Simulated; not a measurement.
**C₄GeN₄: single points with varied inputs**

How do the results and run time of C₄GeN₄ respond when the settings are drawn wide?

The runs use an electronic-structure code, Gaussian basis; the settings change from run to run.

## Step 1: The geometry

An earlier PBE0-D4 in a triple-zeta def2 set relaxation fixed the geometry.

SMILES `N#[C][Ge]([C]#N)([C]#N)[C]#N`, 9 atoms, charge 0, spin multiplicity 1.

Atoms are counted from 1 here; the program's logs count them from 0.

Bond lengths: N1–C2 1.150 Å, C2–Ge3 1.896 Å, Ge3–C4 1.896 Å, Ge3–C6 1.896 Å, Ge3–C8 1.896 Å, C4–N5 1.150 Å, C6–N7 1.150 Å, C8–N9 1.150 Å. Angles: N1–C2–Ge3 180.0°, C2–Ge3–C4 109.5°, C2–Ge3–C6 109.5°, C2–Ge3–C8 109.5°, C4–Ge3–C6 109.5°, C4–Ge3–C8 109.5°, C6–Ge3–C8 109.5°, Ge3–C4–N5 180.0°, Ge3–C6–N7 180.0°, Ge3–C8–N9 180.0°.

## Step 2: RPBE/ANO-RCC-VTZP

Options: atoms shaken by 0.08 Å, finite nuclei, D3(BJ) dispersion, the search for lower states set to light.

in.yaml

```yaml
crystal:
  periodic: [false, false, false]
  atoms:
    - {symbol: N, position_ang: [2.866002, -0.215625, 1.343376]}
    - {symbol: C, position_ang: [1.755709, -0.160031, 0.716969]}
    - {symbol: Ge, position_ang: [0.012603, -0.095192, 0.015853]}
    - {symbol: C, position_ang: [-1.071758, -1.608600, 0.331473]}
    - {symbol: N, position_ang: [-1.728047, -2.628731, 0.632410]}
    - {symbol: C, position_ang: [-0.908883, 1.462793, 0.733726]}
    - {symbol: N, position_ang: [-1.537880, 2.501801, 1.220423]}
    - {symbol: C, position_ang: [0.244564, 0.289677, -1.890324]}
    - {symbol: N, position_ang: [0.392704, 0.293262, -3.030529]}
basis:
  gaussian: {orbitals: ANO-RCC-VTZP, nuclear_model: gaussian}
hamiltonian: {xc: {name: RPBE}, dispersion: d3bj}
scf: {lower_state_search: light}
output: {forces: true}
```

Launch:

```
dft run in.yaml --threads 2 --pin off --events-out ev --progress --plain --max-ram 22528MiB --backend cuda --devices 0, --max-vram 18GiB
```

The program printed:

```text
Functional definition: RPBE
  name "RPBE"
  cite "Hammer, Hansen & Nørskov, Phys. Rev. B 59, 7413 (1999) doi:10.1103/PhysRevB.59.7413"
  cite "Perdew, Burke & Ernzerhof, Phys. Rev. Lett. 77, 3865 (1996) doi:10.1103/PhysRevLett.77.3865"
  parameter kappa = 0.804
  parameter beta = 0.06672455060314922
  exchange = rpbe_x(kappa = kappa, mu = beta*pi^2/3)
  correlation = pbe_c(beta = beta)
2167 factors; their error is unknown
mean field evaluation 1: about -67205.4703 eV, gradient 9.4e1 eV
mean field evaluation 2: about -66989.8381 eV, gradient 3.1e2 eV
mean field evaluation 4: about -67216.2137 eV, gradient 5.8e1 eV
mean field evaluation 8: about -67222.9558 eV, gradient 3.0e0 eV
mean field evaluation 16: about -67222.9117 eV, gradient 1.9e-2 eV
mean field -67222.91173643 eV, -2470.3964409876 hartree, gradient 7.1e-5 eV, S^2 0.000000; 0 other end points of the search recorded, 0 dependent functions left out
the calculation of the forces begins
reference -67222.91180389 eV, -2470.3964434669 hartree; 42, 42 occupied and 241, 241 virtual orbitals, 2167 factors
Total energy: -67224.50751589 eV, -2470.4550848012 hartree
Relativity: scalar
Atom 0 at     2.866002    -0.215625     1.343376 Å, force    -7.406074     0.396099    -4.285510 eV/Å
Atom 1 at     1.755709    -0.160031     0.716969 Å, force     7.751482    -0.622400     4.691327 eV/Å
Atom 2 at     0.012603    -0.095192     0.015853 Å, force    -0.448714     1.445495    -1.062879 eV/Å
Atom 3 at    -1.071758    -1.608600     0.331473 Å, force    -3.625446    -6.080504     1.776425 eV/Å
Atom 4 at    -1.728047    -2.628731     0.632410 Å, force     3.675683     5.805120    -1.742877 eV/Å
Atom 5 at    -0.908883     1.462793     0.733726 Å, force    -4.559606     7.475683     3.668559 eV/Å
Atom 6 at    -1.537880     2.501801     1.220423 Å, force     4.818155    -7.951397    -3.738295 eV/Å
Atom 7 at     0.244564     0.289677    -1.890324 Å, force    -0.476162    -0.664829     2.681316 eV/Å
Atom 8 at     0.392704     0.293262    -3.030529 Å, force     0.270682     0.196735    -1.988067 eV/Å
Dipole moment:     0.019484    -0.137484     0.084425 e Å
```

Run time: 8 s. Hardware: 1 × H100 (card shared with other runs) with 2 threads of AMD EPYC 7R13, shared host; peak host memory 1.1 GiB.

Largest force 10.021 eV/Å, dipole 0.78 D.

## Step 3: B3LYP5/cc-pVTZ

Options: atoms shaken by 0.15 Å, finite nuclei, a point charge of 2.00 e beside it.

in.yaml

```yaml
crystal:
  periodic: [false, false, false]
  atoms:
    - {symbol: N, position_ang: [2.951917, -0.191421, 1.407747]}
    - {symbol: C, position_ang: [1.605827, -0.464546, 0.775921]}
    - {symbol: Ge, position_ang: [-0.077646, 0.109469, 0.178790]}
    - {symbol: C, position_ang: [-0.991805, -1.458617, 0.630933]}
    - {symbol: N, position_ang: [-1.564408, -2.344626, 0.527853]}
    - {symbol: C, position_ang: [-0.740644, 1.145877, 0.721585]}
    - {symbol: N, position_ang: [-1.485475, 2.312041, 1.127979]}
    - {symbol: C, position_ang: [0.102506, 0.058841, -1.963707]}
    - {symbol: N, position_ang: [0.653489, 0.423882, -3.049217]}
basis:
  gaussian: {orbitals: cc-pVTZ, nuclear_model: gaussian, point_charges: [{charge: 2.00, position_ang: [5.998, 0.018, -0.057]}]}
hamiltonian: {xc: {name: B3LYP5}}
output: {forces: true}
```

Same command.

The program printed:

```text
Functional definition: B3LYP5
  name "B3LYP5"
  cite "Stephens, Devlin, Chabalowski & Frisch, J. Phys. Chem. 98, 11623 (1994) doi:10.1021/j100096a001"
  cite "Becke, Phys. Rev. A 38, 3098 (1988) doi:10.1103/PhysRevA.38.3098"
  cite "Lee, Yang & Parr, Phys. Rev. B 37, 785 (1988) doi:10.1103/PhysRevB.37.785"
  cite "Vosko, Wilk & Nusair, Can. J. Phys. 58, 1200 (1980) doi:10.1139/p80-159"
  parameter a0 = 0.2
  parameter ax = 0.72
  parameter ac = 0.81
  exchange = (1 - a0 - ax)*slater_x + ax*b88_x + a0*exact_x
  correlation = (1 - ac)*vwn5_c + ac*lyp_c
1770 factors; their error is unknown
mean field evaluation 1: about -66577.9638 eV, gradient 1.1e2 eV
mean field evaluation 2: about -66324.6275 eV, gradient 3.0e2 eV
mean field evaluation 4: about -66583.6523 eV, gradient 9.1e1 eV
mean field evaluation 8: about -66604.0001 eV, gradient 7.7e0 eV
mean field evaluation 16: about -66604.2847 eV, gradient 1.5e-1 eV
mean field -66604.28473950 eV, -2447.6623181710 hartree, gradient 2.5e-5 eV, S^2 0.000000; 0 other end points of the search recorded, 0 dependent functions left out
the calculation of the forces begins
reference -66604.28500582 eV, -2447.6623279581 hartree; 42, 42 occupied and 241, 241 virtual orbitals, 1770 factors
Total energy: -66604.28500582 eV, -2447.6623279581 hartree
Atom 0 at     2.951917    -0.191421     1.407747 Å, force   -11.908293    -2.695099    -6.505300 eV/Å
Atom 1 at     1.605827    -0.464546     0.775921 Å, force    15.039653     2.796236     6.409824 eV/Å
Atom 2 at    -0.077646     0.109469     0.178790 Å, force    18.125455   -31.955593   -18.978514 eV/Å
Atom 3 at    -0.991805    -1.458617     0.630933 Å, force     7.575406    11.484337     0.782854 eV/Å
Atom 4 at    -1.564408    -2.344626     0.527853 Å, force    -8.293134   -12.929655    -1.049009 eV/Å
Atom 5 at    -0.740644     1.145877     0.721585 Å, force   -27.251188    44.556303    20.510274 eV/Å
Atom 6 at    -1.485475     2.312041     1.127979 Å, force     7.186289   -11.349094    -3.861934 eV/Å
Atom 7 at     0.102506     0.058841    -1.963707 Å, force     4.365164     3.004284    -5.600131 eV/Å
Atom 8 at     0.653489     0.423882    -3.049217 Å, force    -4.093709    -2.809178     7.894393 eV/Å
Dipole moment:    -1.293460     0.533621     0.309621 e Å
```

It took 5 s on 1 × H100 (card shared with other runs) with 2 threads of AMD EPYC 7R13, shared host; peak host memory 0.96 GiB.

Largest force 56.112 eV/Å, dipole 6.88 D.

## Step 4: B97/cc-pVTZ

Options: atoms shaken by 0.08 Å.

in.yaml

```yaml
crystal:
  periodic: [false, false, false]
  atoms:
    - {symbol: N, position_ang: [2.717550, -0.328799, 1.236193]}
    - {symbol: C, position_ang: [1.703835, -0.085349, 0.895149]}
    - {symbol: Ge, position_ang: [-0.004109, -0.068351, 0.023300]}
    - {symbol: C, position_ang: [-0.946055, -1.625926, 0.286225]}
    - {symbol: N, position_ang: [-1.623762, -2.521715, 0.653422]}
    - {symbol: C, position_ang: [-0.900581, 1.425968, 0.800989]}
    - {symbol: N, position_ang: [-1.633039, 2.250847, 1.109018]}
    - {symbol: C, position_ang: [0.336418, 0.152896, -1.840519]}
    - {symbol: N, position_ang: [0.476089, 0.344807, -2.777717]}
basis:
  gaussian: {orbitals: cc-pVTZ}
hamiltonian: {xc: {name: B97}}
```

The command is unchanged.

The program printed:

```text
Functional definition: B97
  name "B97"
  cite "Becke, J. Chem. Phys. 107, 8554 (1997) doi:10.1063/1.475007"
  parameter cx = 0.1943
  parameter cx0 = 0.8094
  parameter cx1 = 0.5073
  parameter cx2 = 0.7481
  parameter css0 = 0.1737
  parameter css1 = 2.3487
  parameter css2 = -2.4868
  parameter cos0 = 0.9454
  parameter cos1 = 0.7471
  parameter cos2 = -4.5961
  exchange = spin_sum(e_x_unif_s*poly(b97_u_x, cx0, cx1, cx2)) + cx*exact_x
  correlation = spin_sum(e_c_pw_same_spin*poly(b97_u_same, css0, css1, css2))
      + integral(e_c_pw_opposite_spin*poly(b97_u_opposite, cos0, cos1, cos2))
1763 factors; their error is unknown
mean field evaluation 1: about -66599.1641 eV, gradient 9.9e1 eV
mean field evaluation 2: about -66533.2063 eV, gradient 2.0e2 eV
mean field evaluation 4: about -66616.7279 eV, gradient 2.1e1 eV
mean field evaluation 8: about -66617.5371 eV, gradient 4.0e-1 eV
mean field evaluation 16: about -66617.6874 eV, gradient 6.3e-4 eV
mean field -66617.68735331 eV, -2448.1548551437 hartree, gradient 4.4e-5 eV, S^2 0.000000; 0 other end points of the search recorded, 0 dependent functions left out
reference -66617.68737536 eV, -2448.1548559540 hartree; 42, 42 occupied and 241, 241 virtual orbitals, 1763 factors
Total energy: -66617.68737536 eV, -2448.1548559540 hartree
```

Run time: 4.7 s. Hardware: 1 × H100 (card shared with other runs) with 2 threads of AMD EPYC 7R13, shared host; peak host memory 0.91 GiB.

## Step 5: B3LYP/aug-cc-pVTZ

Options: atoms shaken by 0.15 Å, D4 dispersion.

in.yaml

```yaml
crystal:
  periodic: [false, false, false]
  atoms:
    - {symbol: N, position_ang: [3.111137, -0.198260, 1.425779]}
    - {symbol: C, position_ang: [1.417932, -0.372227, 0.704318]}
    - {symbol: Ge, position_ang: [0.047630, -0.267973, -0.032024]}
    - {symbol: C, position_ang: [-1.072207, -1.615237, 0.282627]}
    - {symbol: N, position_ang: [-1.650000, -2.299364, 0.417051]}
    - {symbol: C, position_ang: [-1.227085, 1.229288, 0.832158]}
    - {symbol: N, position_ang: [-1.643015, 2.480494, 1.260221]}
    - {symbol: C, position_ang: [0.352385, 0.325501, -1.917931]}
    - {symbol: N, position_ang: [0.286170, 0.125680, -3.178572]}
basis:
  gaussian: {orbitals: aug-cc-pVTZ}
hamiltonian: {xc: {name: B3LYP}, dispersion: d4}
```

Same command.

The program printed:

```text
Functional definition: B3LYP
  name "B3LYP"
  cite "Stephens, Devlin, Chabalowski & Frisch, J. Phys. Chem. 98, 11623 (1994) doi:10.1021/j100096a001"
  cite "Becke, Phys. Rev. A 38, 3098 (1988) doi:10.1103/PhysRevA.38.3098"
  cite "Lee, Yang & Parr, Phys. Rev. B 37, 785 (1988) doi:10.1103/PhysRevB.37.785"
  cite "Vosko, Wilk & Nusair, Can. J. Phys. 58, 1200 (1980) doi:10.1139/p80-159"
  parameter a0 = 0.2
  parameter ax = 0.72
  parameter ac = 0.81
  exchange = (1 - a0 - ax)*slater_x + ax*b88_x + a0*exact_x
  correlation = (1 - ac)*vwn_rpa_c + ac*lyp_c
2100 factors; their error is unknown
mean field evaluation 1: about -66577.5674 eV, gradient 1.2e2 eV
mean field evaluation 2: about -66357.8232 eV, gradient 2.8e2 eV
mean field evaluation 4: about -66571.9317 eV, gradient 1.2e2 eV
mean field evaluation 8: about -66606.2465 eV, gradient 3.1e1 eV
mean field evaluation 16: about -66608.4731 eV, gradient 2.1e-5 eV
mean field -66608.47311996 eV, -2447.8162383140 hartree, gradient 3.3e-5 eV, S^2 0.000000; 0 other end points of the search recorded, 0 dependent functions left out
reference -66608.47350596 eV, -2447.8162524992 hartree; 42, 42 occupied and 385, 385 virtual orbitals, 2100 factors
Total energy: -66608.93169476 eV, -2447.8330906271 hartree
```

It took 7 s on 1 × H100 (card shared with other runs) with 2 threads of AMD EPYC 7R13, shared host; peak host memory 0.95 GiB.

## Step 6: r2SCAN50/x2c-TZVPPall

Options: unrestricted orbitals, relativity set to none.

in.yaml

```yaml
crystal:
  periodic: [false, false, false]
  atoms:
    - {symbol: N, position_ang: [2.713404, -0.212320, 1.385674]}
    - {symbol: C, position_ang: [1.692711, -0.134420, 0.861743]}
    - {symbol: Ge, position_ang: [0.009957, -0.005271, -0.001827]}
    - {symbol: C, position_ang: [-0.987063, -1.585923, 0.316892]}
    - {symbol: N, position_ang: [-1.592429, -2.544408, 0.509828]}
    - {symbol: C, position_ang: [-0.937709, 1.488012, 0.680905]}
    - {symbol: N, position_ang: [-1.512645, 2.393857, 1.094766]}
    - {symbol: C, position_ang: [0.271782, 0.211368, -1.866929]}
    - {symbol: N, position_ang: [0.430593, 0.342807, -2.998251]}
basis:
  gaussian: {orbitals: x2c-TZVPPall}
magnetization: {spin_polarized: true, initial_magnetization: 0}
hamiltonian: {xc: {name: r2SCAN50}, pseudopotentials: {relativity: none}}
```

Launched as before.

The program printed:

```text
Functional definition: r2SCAN50
  name "r2SCAN50"
  cite "Bursch, Neugebauer, Ehlert & Grimme, J. Chem. Phys. 156, 134105 (2022) doi:10.1063/5.0086040"
  cite "Furness, Kaplan, Ning, Perdew & Sun, J. Phys. Chem. Lett. 11, 8208 (2020) doi:10.1021/acs.jpclett.0c02405"
  cite "Furness, Kaplan, Ning, Perdew & Sun, J. Phys. Chem. Lett. 11, 9248 (2020) doi:10.1021/acs.jpclett.0c03077"
  parent r2scan
  parameter a = 0.5
  parameter k0 = 0.174
  parameter k1 = 0.065
  parameter a1 = 4.9479
  exchange = (1 - a)*r2scan_x(k0 = k0, k1 = k1, a1 = a1) + a*exact_x
  correlation = r2scan_c
2011 factors; their error is unknown
mean field evaluation 1: about -66345.1697 eV, gradient 5.3e1 eV
mean field evaluation 2: about -66321.5946 eV, gradient 9.2e1 eV
mean field evaluation 4: about -66356.6193 eV, gradient 3.7e0 eV
mean field evaluation 8: about -66356.6685 eV, gradient 5.1e-2 eV
mean field evaluation 16: about -66357.0464 eV, gradient 3.2e-5 eV
mean field -66357.04638110 eV, -2438.5764760838 hartree, gradient 7.5e-6 eV, S^2 0.000000; 0 other end points of the search recorded, 0 dependent functions left out
reference -66357.04638890 eV, -2438.5764763705 hartree; 42, 42 occupied and 254, 254 virtual orbitals, 2011 factors
WARN: the results are in doubt because the basis set is contracted for relativity, which is off
Total energy: -66357.04638890 eV, -2438.5764763705 hartree
In doubt: the basis set is contracted for relativity, which is off
```

Wall time 8.5 s (1 × H100 (card shared with other runs) with 2 threads of AMD EPYC 7R13, shared host); peak host memory 1 GiB.

⟨S²⟩ 0.000. The log holds a warning on this run.

## Step 7: B97M-V/pcseg-2

Set apart from the defaults: charge -1, multiplicity 2, restricted open-shell orbitals.

in.yaml: that of step 6 with these lines changed.

```diff
@@ -13,4 +13,5 @@
 basis:
-  gaussian: {orbitals: x2c-TZVPPall}
-magnetization: {spin_polarized: true, initial_magnetization: 0}
-hamiltonian: {xc: {name: r2SCAN50}, pseudopotentials: {relativity: none}}
+  gaussian: {orbitals: pcseg-2}
+total_charge: -1
+magnetization: {spin_polarized: false, initial_magnetization: 1}
+hamiltonian: {xc: {name: B97M-V}}
```

The command is unchanged.

The program printed:

```text
Functional definition: B97M-V
  name "B97M-V"
  cite "Mardirossian & Head-Gordon, J. Chem. Phys. 142, 074111 (2015) doi:10.1063/1.4907719"
  cite "Becke, J. Chem. Phys. 107, 8554 (1997) doi:10.1063/1.475007"
  cite "Vydrov & Van Voorhis, J. Chem. Phys. 133, 244103 (2010) doi:10.1063/1.3521275"
  # Of w^i u^j: cxij and so on, Table III.
  parameter cx00 = 1.000
  parameter cx01 = 1.308
  parameter cx02 = 1.901
  parameter cx10 = 0.416
  parameter cx11 = 3.070
  parameter css00 = 1.000
  parameter css02 = -1.855
  parameter css10 = -5.668
  parameter css32 = -20.497
  parameter css42 = -20.364
  parameter cos00 = 1.000
  parameter cos01 = 1.573
  parameter cos03 = -6.298
  parameter cos10 = 2.535
  parameter cos32 = -6.427
  parameter b = 6.0
  parameter c = 0.01
  gx(w, u) = cx00 + cx01*u + cx02*u^2 + (cx10 + cx11*u)*w
  gss(w, u) = css00 + css02*u^2 + css10*w + (css32*w^3 + css42*w^4)*u^2
  gos(w, u) = cos00 + cos01*u + cos03*u^3 + cos10*w + cos32*w^3*u^2
  exchange = spin_sum(e_x_unif_s*gx(b97_w, b97_u_x))
  correlation = spin_sum(e_c_pw_mod_same_spin*gss(b97_w, b97_u_same))
      + integral(e_c_pw_mod_opposite_spin*gos(b97_w_opposite, b97_u_opposite)) + vv10(b, c)
1620 factors; their error is unknown
mean field evaluation 1: about -66600.8128 eV, gradient 8.6e1 eV
mean field evaluation 2: about -66503.6390 eV, gradient 2.2e2 eV
mean field evaluation 4: about -66615.7366 eV, gradient 2.2e1 eV
mean field evaluation 8: about -66616.7026 eV, gradient 6.0e0 eV
mean field evaluation 16: about -66616.8271 eV, gradient 1.1e-1 eV
mean field evaluation 32: about -66616.7510 eV, gradient 5.2e-4 eV
mean field evaluation 64: about -66616.7263 eV, gradient 3.7e-2 eV
mean field evaluation 96: about -66615.7911 eV, gradient 4.5e-2 eV
mean field -66616.75095345 eV, -2448.1204430837 hartree, gradient 6.8e-6 eV, S^2 0.750000; 12 other end points of the search recorded, 0 dependent functions left out
reference -66616.75102477 eV, -2448.1204457045 hartree; 43, 42 occupied and 240, 241 virtual orbitals, 1620 factors
Total energy: -66616.75102477 eV, -2448.1204457045 hartree
```

Wall time 45 s (1 × H100 (card shared with other runs) with 2 threads of AMD EPYC 7R13, shared host); peak host memory 1.1 GiB.

## Step 8: BLYP/def2-mTZVP

This run has multiplicity 3.

in.yaml: that of step 7 with these lines changed.

```diff
@@ -13,5 +13,5 @@
 basis:
-  gaussian: {orbitals: pcseg-2}
-total_charge: -1
-magnetization: {spin_polarized: false, initial_magnetization: 1}
-hamiltonian: {xc: {name: B97M-V}}
+  gaussian: {orbitals: def2-mTZVP}
+magnetization: {spin_polarized: true, initial_magnetization: 2}
+hamiltonian: {xc: {name: BLYP}}
+output: {forces: true}
```

Launch:

```
dft run in.yaml --threads 2 --pin off --events-out ev --progress --plain --max-ram 22528MiB --backend cpu
```

The program printed:

```text
Functional definition: BLYP
  name "BLYP"
  cite "Becke, Phys. Rev. A 38, 3098 (1988) doi:10.1103/PhysRevA.38.3098"
  cite "Lee, Yang & Parr, Phys. Rev. B 37, 785 (1988) doi:10.1103/PhysRevB.37.785"
  parameter beta = 0.0042
  parameter a = 0.04918
  parameter b = 0.132
  parameter c = 0.2533
  parameter d = 0.349
  exchange = b88_x(beta = beta)
  correlation = lyp_c(a = a, b = b, c = c, d = d)
1631 factors; their error is unknown
mean field evaluation 1: about -66598.4757 eV, gradient 7.4e1 eV
mean field evaluation 2: about -66430.4836 eV, gradient 2.0e2 eV
mean field evaluation 4: about -66598.8345 eV, gradient 5.6e1 eV
mean field evaluation 8: about -66618.3842 eV, gradient 1.4e1 eV
mean field evaluation 16: about -66619.9528 eV, gradient 4.5e0 eV
mean field evaluation 32: about -66620.2216 eV, gradient 1.2e-4 eV
mean field evaluation 64: about -66620.2126 eV, gradient 1.6e-1 eV
mean field evaluation 96: about -66620.1872 eV, gradient 1.8e0 eV
mean field evaluation 128: about -66620.1179 eV, gradient 1.2e0 eV
mean field evaluation 160: about -66620.2213 eV, gradient 2.1e-6 eV
mean field evaluation 192: about -66620.2213 eV, gradient 3.8e-8 eV
mean field -66620.22157762 eV, -2448.2479861694 hartree, gradient 3.1e-6 eV, S^2 2.003339; 9 other end points of the search recorded, 0 dependent functions left out
the calculation of the forces begins
reference -66620.22196950 eV, -2448.2480005707 hartree; 43, 41 occupied and 145, 147 virtual orbitals, 1631 factors
Total energy: -66620.22196950 eV, -2448.2480005707 hartree
Atom 0 at     2.713404    -0.212320     1.385674 Å, force     2.583047    -0.049129     1.062341 eV/Å
Atom 1 at     1.692711    -0.134420     0.861743 Å, force    -2.217731    -0.215186    -0.347293 eV/Å
Atom 2 at     0.009957    -0.005271    -0.001827 Å, force     0.008261     1.982837     0.225465 eV/Å
Atom 3 at    -0.987063    -1.585923     0.316892 Å, force     1.042953     0.068394    -0.523331 eV/Å
Atom 4 at    -1.592429    -2.544408     0.509828 Å, force    -1.479560    -1.792547     0.538367 eV/Å
Atom 5 at    -0.937709     1.488012     0.680905 Å, force     5.320610    -7.131204    -3.673306 eV/Å
Atom 6 at    -1.512645     2.393857     1.094766 Å, force    -4.863202     7.211215     3.443867 eV/Å
Atom 7 at     0.271782     0.211368    -1.866929 Å, force    -1.025280    -0.497057     1.971368 eV/Å
Atom 8 at     0.430593     0.342807    -2.998251 Å, force     0.630901     0.422678    -2.697478 eV/Å
Dipole moment:    -0.085341     0.005862     0.047139 e Å
```

Wall time 2.2 min (2 threads of AMD EPYC 7R13, shared host).

Largest force 9.626 eV/Å, dipole 0.47 D, ⟨S²⟩ 2.003.

(Part 1 of 2 ends here.)
